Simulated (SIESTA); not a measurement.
NdN:

```
CELL_PARAMETERS angstrom
0.00000 2.56600 2.56600
2.56600 0.00000 2.56600
2.56600 2.56600 0.00000
ATOMIC_POSITIONS crystal
Nd 0.50000 0.50000 0.50000
N 0.00000 0.00000 0.00000
```

* Program: SIESTA 5.4.2
* Task: single point
* Functional: PBE
* Potentials or basis: PseudoDojo 0.4 standard with PseudoDojo 3+ lanthanides (4f in the core) (PBE files)
* Basis: DZP (energy shift 0.002 Ry; radii capped at 9.5 bohr)
* Grid cutoff: 800 Ry
* Energy shift: 0.002 Ry
* k mesh: 9 × 9 × 9
* Occupations: fermi-dirac, width 0.05 eV
* Spin: collinear spin, ferromagnetic start
* Starting moments: [3.0, 0.0] μB

On this cell: pressure 4.1 GPa; largest force zero by symmetry; net moment 0.00 μB per cell; band gap on the k mesh none (metal or under the smearing width).

The same run follows on a disturbed copy (atoms moved at random, drawn with an rms of 0.05 Å):

```
Nd N
1.0
     0.00000    2.56600    2.56600
     2.56600    0.00000    2.56600
     2.56600    2.56600    0.00000
Nd N
1 1
Cartesian
  2.5509 2.5669 2.5890
  -0.0547 -0.0378 -0.0068
```

**Question.** What does the disturbed cell give?

**Answer.** The energy (extrapolated to zero smearing) moves by -0.5 meV/atom; pressure 4.2 GPa; largest force 0.005 eV/Å; net moment 0.00 μB per cell; band gap on the k mesh 0.11 eV, indirect (least direct gap 0.22 eV).

Forces in eV/Å, atoms in the order of the input:
```
Nd   0.003  0.002  0.004
N   -0.001 -0.003 -0.002
```

Stress tensor (GPa, compression positive):
```
 4.23 -0.04 -0.04
-0.04  4.21 -0.03
-0.04 -0.03  4.07
```

Caveats: the magnetic or orbital state may not be the lowest; semicore shells carry a single zeta, which can move pressures by several GPa and volumes by a few percent; spin-orbit coupling is left out, which moves the levels of the heavy elements; the 4f electrons are frozen in the core as for a trivalent ion, so they carry no moment and show no levels; the basis of atomic orbitals isn't converged, which shifts pressures, moduli and gaps; an odd mesh through Γ misses points on the zone boundary, where band edges often lie (some runs).

Timing: of two timed runs behind this (PBE single point; inputs of 2 atoms), the shorter needed 2.7 min of wall time and the longer 2.8 min, on one thread of Arm Neoverse V2. Launch command: `siesta NdN.fdf > NdN.out 2>&1`. The hosts were shared with other jobs, which can slow a run.
